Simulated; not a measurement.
Molecular dynamics of Na3Sm2P2C2O14, charge -1

Input file:

```yaml
accuracy: low
crystal:
  lattice:
    - [5.185777, 0.0, 0.0]
    - [0.0, 7.111876, 0.0]
    - [-0.135155, 0.0, 9.41296]
  atoms:
    - { symbol: Na, position: [0.72549334, 0.48920976, 0.80965226] }
    - { symbol: Na, position: [0.73003703, -0.00060384, 0.75693837] }
    - { symbol: Na, position: [0.2638476, 0.9994864, 0.23905389] }
    - { symbol: Sm, position: [0.23739142, 0.72501333, 0.61586531], spin: 5.0 }
    - { symbol: Sm, position: [0.75458042, 0.28419271, 0.37377065], spin: 5.0 }
    - { symbol: P, position: [0.32606797, 0.24382185, 0.57879944] }
    - { symbol: P, position: [0.69252734, 0.78071577, 0.43051411] }
    - { symbol: C, position: [0.24382699, 0.72712183, 0.92976526] }
    - { symbol: C, position: [0.76446277, 0.19842927, 0.08739167] }
    - { symbol: O, position: [0.73830283, 0.1713344, 0.95377868] }
    - { symbol: O, position: [0.0232327, 0.6775904, 0.8726187] }
    - { symbol: O, position: [0.44011743, 0.70614004, 0.83768461] }
    - { symbol: O, position: [0.23035595, 0.06668505, 0.66461225] }
    - { symbol: O, position: [0.14230409, 0.40794437, 0.60099635] }
    - { symbol: O, position: [0.69228798, 0.78000581, 0.59660765] }
    - { symbol: O, position: [0.63112243, 0.31210258, 0.60655101] }
    - { symbol: O, position: [0.4040924, 0.77906105, 0.39158907] }
    - { symbol: O, position: [0.29746926, 0.22720578, 0.42266927] }
    - { symbol: O, position: [0.8342104, 0.62057952, 0.35423543] }
    - { symbol: O, position: [0.81468242, 0.97909314, 0.38743496] }
    - { symbol: O, position: [0.5856653, 0.20216183, 0.17660702] }
    - { symbol: O, position: [1.00651323, 0.21895927, 0.13461591] }
    - { symbol: O, position: [0.267634, 0.78246062, 0.05014694] }
magnetization:
  spin_polarized: true
total_charge: -1
basis:
  ecutwfc: 420.0
kpoints:
  mp_grid: { grid: [2, 2, 1] }
hamiltonian:
  xc: pbe
scf:
  occupations: { method: fermi_dirac, width: 0.05 }
  lower_state_search: "off"
md:
  timestep: 1
  n_steps: 150
  ensemble: nvt_langevin
  temperature: 1560.0
  initial_velocities: maxwell_boltzmann
  seed: 896651
  friction: 0.005
```

Launched with:

```bash
$ dft run input.yaml --threads 2 --pin off --max-ram 5120MiB --backend cpu --events-out ev --progress --plain --runs-dir out
```

It goes on from the last frame of an earlier run, with new velocities.

Output, in part (step lines):

```
md step     0: t =     0.00 fs  T =  1492.2 K  F+E_penalty+E_count = -30915.21224716 eV  E_kin = 4.436203 eV  (65 SCF iters)
md step     1: t =     1.00 fs  T =  1520.0 K  F+E_penalty+E_count = -30915.23648791 eV  E_kin = 4.518924 eV  (26 SCF iters)
md step     2: t =     2.00 fs  T =  1487.7 K  F+E_penalty+E_count = -30915.21931825 eV  E_kin = 4.422910 eV  (26 SCF iters)
md step     3: t =     3.00 fs  T =  1392.7 K  F+E_penalty+E_count = -30915.16962380 eV  E_kin = 4.140496 eV  (21 SCF iters)
md step     4: t =     4.00 fs  T =  1307.6 K  F+E_penalty+E_count = -30915.10323870 eV  E_kin = 3.887486 eV  (21 SCF iters)
md step     5: t =     5.00 fs  T =  1371.6 K  F+E_penalty+E_count = -30915.01846665 eV  E_kin = 4.077695 eV  (22 SCF iters)
md step     6: t =     6.00 fs  T =  1300.8 K  F+E_penalty+E_count = -30914.90792308 eV  E_kin = 3.867154 eV  (19 SCF iters)
md step     7: t =     7.00 fs  T =  1260.9 K  F+E_penalty+E_count = -30914.79112893 eV  E_kin = 3.748637 eV  (22 SCF iters)
[... lines left out ...]
```

The steps, from the saved trajectory:

```
time (fs)  T (K)  potential energy less start (eV)
        0   1492                             0.000
        5   1372                             0.194
       10   1140                             0.683
       15   1264                             0.628
       20   1089                             1.119
       25    956                             1.172
       30   1053                             0.684
       35   1081                             0.822
       40    992                             1.232
       45   1298                             0.665
       50   1402                             0.629
       55   1375                             0.484
       60   1466                             0.532
       65   1492                             0.516
       70   1501                             0.845
       75   1325                             1.743
       80   1411                             1.570
       85   1672                             1.062
       90   1756                             1.391
       95   1488                             1.937
      100   1490                             1.772
      105   1538                             2.031
      110   1626                             1.449
      115   1681                             1.281
      120   1350                             1.946
      125   1108                             2.676
      130   1136                             2.629
      135   1278                             2.462
      140   1408                             2.191
      145   1384                             2.343
      150   1496                             1.813
```

All steps were run. A run of 0.15 ps of so small a system gives no equilibrium averages. No Hubbard correction was used and the magnetic state wasn't searched. Limits of this set-up: coarse k mesh, a small cell, in which the defect meets its images, a typed lattice constant that wasn't relaxed here, low accuracy level, charged cell in a uniform background, uncorrected.

Mean squared displacements from the first frame to the last, about the centre of mass: Na 0.40 Å², Sm 0.17 Å², P 0.03 Å², C 0.32 Å², O 0.60 Å².

Last frame:

```xyz
23
Lattice="5.1858 0.0000 0.0000 0.0000 7.1119 0.0000 -0.1352 0.0000 9.4130" Properties=species:S:1:pos:R:3
Na 4.309 3.762 7.260
Na 3.549 0.138 7.713
Na 1.057 7.024 2.402
Sm 1.424 4.806 5.614
Sm 3.675 2.270 3.387
P 1.540 1.863 5.468
P 3.666 5.513 3.982
C 1.192 5.788 8.535
C 4.099 2.044 0.433
O 3.779 1.993 8.585
O -0.043 5.578 7.986
O 2.114 5.222 7.761
O 1.285 0.333 5.546
O 0.816 2.724 6.476
O 3.639 5.551 5.615
O 3.154 2.105 5.623
O 2.443 4.543 3.490
O 1.188 2.335 4.099
O 4.949 4.806 3.583
O 3.479 6.972 3.431
O 3.214 2.925 1.217
O 5.191 1.531 0.921
O 1.459 6.514 0.164
```

Run time: 37 min on 2 threads of Intel(R) Xeon(R) Platinum 8488C (Sapphire Rapids), with other jobs on the host, peak memory 1.4 GiB.
